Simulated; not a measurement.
**LuTlSe2 and its elements: formation energy from the elements from a Python script**

Is LuTlSe2 stable against its elements? The task is a formation energy from the elements, for LuTlSe2 and its elements.

Computed with an electronic-structure code, driven from Python. Level of theory: DFT LDA, plane waves, PAW.

**1. Starting point**

LuTlSe2 R-3m: Symmetry: R-3m, No. 166, trigonal system. The conventional cell has a = 4.079 Å, b = 4.079 Å, c = 23.215 Å, α = 90.00°, β = 90.00°, γ = 120.00°. Around Lu (site symmetry -3m) lie 6 Se at 2.82 Å. Tl (site symmetry -3m) has 6 Se at 3.31 Å as nearest neighbours. Around Se (site symmetry 3m) lie 3 Lu at 2.82 Å and 3 Tl at 3.31 Å.

Lu P6_3/mmc: Symmetry: P6_3/mmc, No. 194, hexagonal system. The conventional cell has a = 3.503 Å, b = 3.503 Å, c = 5.551 Å, α = 90.00°, β = 90.00°, γ = 120.00°. Around Lu (site symmetry -6m2) lie 12 Lu at 3.43 to 3.50 Å.

Tl P6_3/mmc: Symmetry: P6_3/mmc, No. 194, hexagonal system. Conventional cell: a = 3.456 Å, b = 3.456 Å, c = 5.525 Å, α = 90.00°, β = 90.00°, γ = 120.00°. Tl (site symmetry -6m2) has 12 Tl at 3.41 to 3.46 Å as nearest neighbours.

Se P3_121: The structure is trigonal, space group P3_121 (No. 152). The conventional cell has a = 4.366 Å, b = 4.366 Å, c = 4.954 Å, α = 90.00°, β = 90.00°, γ = 120.00°. Around Se (site symmetry 2) lie 2 Se at 2.37 Å.

The script holds or builds the structure itself.

**2. Script**

formation_lutlse2.py

```python
"""Heat of formation of LuTlSe2 at zero temperature, after relaxing cells and atoms."""

from collections import Counter
import warnings

import dft as az
import numpy as np


def ground_state(name, crystal):
    calc = (
        crystal.calculation()
        .functional(az.Functional.LDA)
        .basis(450)
        .scf(tolerance=1e-08)
        .kpoints(spacing=0.27)
        .occupations("fermi_dirac", width=0.05)
        .stress()
    )
    calc = calc.relax(force_tolerance=0.02, cell=True)
    return calc.run(threads=1)


def counts(outcome):
    return Counter(site.symbol for site in outcome.lattice.sites)

def formation_energy(outcome, mu):
    n = counts(outcome)
    return (outcome.report["energy_sigma0_ev"] - sum(k * mu[element] for element, k in n.items())) / sum(n.values())


def volume_per_atom(outcome):
    return abs(np.linalg.det(outcome.lattice.cell_ang)) / len(outcome.lattice.sites)


def main() -> None:
    warnings.simplefilter("ignore", az.DeckWarning)

    phases = {}
    lutlse2 = (
        az.Lattice.of((2.039546, 1.177532, 7.738322), (-2.039546, 1.177532, 7.738322), (0.0, -2.355065, 7.738322))
        .atom("Lu", (0.0, 0.0, 0.0))
        .atom("Tl", (0.5, 0.5, 0.5))
        .atom("Se", (0.733132, 0.733132, 0.733132))
        .atom("Se", (0.266868, 0.266868, 0.266868))
    )
    phases["LuTlSe2"] = lutlse2
    lu = (
        az.Lattice.from_parameters(3.5031, 3.5031, 5.5509, alpha=90, beta=90, gamma=120)
        .space_group(194)
        .atom("Lu", (1 / 3, 2 / 3, 0.25))
    )
    phases["Lu"] = lu
    tl = (
        az.Lattice.from_parameters(3.456, 3.456, 5.525, alpha=90, beta=90, gamma=120)
        .space_group(194)
        .atom("Tl", (1 / 3, 2 / 3, 0.25))
    )
    phases["Tl"] = tl
    se = (
        az.Lattice.from_parameters(4.3662, 4.3662, 4.9536, alpha=90, beta=90, gamma=120)
        .space_group(152)
        .atom("Se", (0.2254, 0.0, 1 / 3))
    )
    phases["Se"] = se

    done = {}
    for name, crystal in phases.items():
        done[name] = ground_state(name, crystal)
        print(f"{name}: {done[name].report['energy_sigma0_ev']:.4f} eV, {len(done[name].lattice.sites)} atoms")

    # chemical potentials of the elements at zero temperature
    references = {"Lu": "Lu", "Tl": "Tl", "Se": "Se"}
    mu = {element: done[name].report["energy_sigma0_ev"] / len(done[name].lattice.sites) for element, name in references.items()}

    target = done["LuTlSe2"]
    heat = formation_energy(target, mu)
    n = counts(target)
    print("cell content:", dict(n), " volume", round(volume_per_atom(target), 3), "A^3/atom")
    print("formation energy", round(heat, 4), "eV/atom,", round(heat * sum(n.values()), 4), "eV per cell")
    print("bound against the elements" if heat < 0 else "unbound against the elements")


if __name__ == "__main__":
    main()
```

**3. The calls as engine input**

The package turns the script's settings into the engine's input (first run):

```yaml
crystal:
  lattice:
    - [2.039546, 1.177532, 7.738322]
    - [-2.039546, 1.177532, 7.738322]
    - [0.0, -2.355065, 7.738322]
  atoms:
    - { symbol: Lu, position: [0.0, 0.0, 0.0] }
    - { symbol: Tl, position: [0.5, 0.5, 0.5] }
    - { symbol: Se, position: [0.733132, 0.733132, 0.733132] }
    - { symbol: Se, position: [0.266868, 0.266868, 0.266868] }
basis:
  ecutwfc: 450.0
kpoints:
  mp_grid:
    kspacing: 0.27
hamiltonian:
  xc: lda
scf:
  convergence:
    dr2_threshold: 1.0e-08
  occupations:
    method: fermi_dirac
    width: 0.05
relax:
  f_tol: 0.02
  cell: {}
output:
  stress: true
```

**4. Running it**

Started as:

```console
python formation_lutlse2.py
```

Log:

```text
LuTlSe2: -36411.3104 eV, 4 atoms
Lu: -28985.9715 eV, 2 atoms
Tl: -22293.1569 eV, 2 atoms
Se: -16149.7780 eV, 3 atoms
cell content: {<Element.LU: 'Lu'>: 1, <Element.TL: 'Tl'>: 1, <Element.SE: 'Se'>: 2}  volume 25.747 A^3/atom
formation energy -1.3069 eV/atom, -5.2275 eV per cell
bound against the elements
```

Run time: 2.6 min. Hardware: 1 thread of Arm Neoverse V1, shared host; peak memory 0.58 GiB.

Lines on the test bed's own set-up are left out of the output.

**5. Run by run**

From the records of these 4 runs:

| run | system | space group at the end | energy (eV/atom) | from the elements (meV/atom) | final volume (Å³/atom) | pressure (GPa) | SCF cycles in all | CPU time (s) |
| --- | --- | --- | --- | --- | --- | --- | --- | --- |
| 1 | LuTlSe2 (4 atoms) | R-3m | -9102.8276 | -1306.9 | 25.75 | -0.02 | 47 | 87 |
| 2 | Lu (2 atoms) | P6_3/mmc | -14492.9857 | 0.0 | 26.03 | -0.01 | 29 | 15 |
| 3 | Tl (2 atoms) | P6_3/mmc | -11146.5785 | 0.0 | 27.30 | -0.01 | 28 | 7.4 |
| 4 | Se (3 atoms) | P3_121 | -5383.2593 | 0.0 | 23.05 | 0.00 | 40 | 44 |

Energies are extrapolated to zero smearing width, as in the script. Totals carry meaning only in balanced differences at one level of theory.

**6. Path of the relaxation of run 1**

Relaxation path:

```
step  energy from step 1 (eV/cell)  largest force component (eV/Å)  pressure (GPa)  volume (Å³)
   1                        0.0000                          0.0209           -3.50       111.51
   2                       -0.0833                          0.3620            1.34       101.70
   3                       -0.0972                          0.1496           -0.12       102.62
   4                       -0.1006                          0.0157            0.08       102.87
   5                       -0.1007                          0.0001           -0.01       102.99
   6                       -0.0997                          0.0002           -0.02       102.99
```

Step 1 is the start. Step 6 repeats the geometry before it on a plane-wave basis chosen anew for that cell, so its energy need not be comparable with the rows above.

Lengths and angles in the start's conventional setting:

|  | before | after | change |
| --- | --- | --- | --- |
| a (Å) | 4.079 | 3.974 | -2.6 % |
| b (Å) | 4.079 | 3.974 | -2.6 % |
| c (Å) | 23.215 | 22.590 | -2.7 % |
| volume (Å³/atom) | 27.88 | 25.75 | -7.6 % |
| shortest distance (Å) | 2.816 | 2.768 | -1.7 % |
| space group (0.01 Å) | R-3m | R-3m | same |

Forces and stress were held to the start's 12 operations: a distortion of lower symmetry was not tested.

**7. Path of the relaxation of run 4**

Relaxation path:

```
step  E - E(step 1) (eV/cell)  largest force component (eV/Å)  pressure (GPa)  volume (Å³)
   1                   0.0000                          0.2121           -1.28        81.78
   2                  -0.0906                          0.2965            1.24        72.73
   3                  -0.1376                          0.0712            1.73        67.82
   4                  -0.1481                          0.0904           -0.87        70.03
   5                  -0.1505                          0.0362           -0.12        69.08
   6                  -0.1508                          0.0038            0.01        69.15
   7                  -0.1495                          0.0036            0.00        69.15
```

Step 1 is the start. Step 7 repeats the geometry before it on a plane-wave basis chosen anew for that cell, so its energy need not be comparable with the rows above.

|  | before | after | change |
| --- | --- | --- | --- |
| a (Å) | 4.366 | 3.950 | -9.5 % |
| b (Å) | 4.366 | 3.950 | -9.5 % |
| c (Å) | 4.954 | 5.117 | +3.3 % |
| volume (Å³/atom) | 27.26 | 23.05 | -15.4 % |
| shortest distance (Å) | 2.373 | 2.440 | +2.8 % |
| space group (0.01 Å) | P3_121 | P3_121 | same |

The run keeps the 6 symmetry operations of the start, so it could not have lowered the symmetry.

**8. Summary of results**

| quantity | value |
| --- | --- |
| runs compared | 4 |
| energy of LuTlSe2 (run 1) from the elements | -1307 meV/atom |

In words: LuTlSe2 lies 1307 meV/atom below its elements, which says nothing yet of competing compounds. In run 1, the volume shrank by 7.6 % over 4 moves, and the space group stayed R-3m. In run 4, over 5 moves the cell shrank by 15.4 % in volume, and the space group stayed P3_121. Reading the output:
- For the metals among these cells the mesh is coarse, so their volumes and pressures are rough.
- The program warned that this SCF threshold is loose for forces or stresses.
- Spin-orbit coupling, which matters for elements this heavy, is left out.
- The compound is the structure given, not necessarily its lowest; energies are at zero temperature, with no correction for gases. A semilocal functional's error on such energies is often 0.05 to 0.1 eV an atom, and 0.1 to 0.3 eV against gases such as O2 or F2. Whether this is the phase that is stable at ambient conditions was not tested.
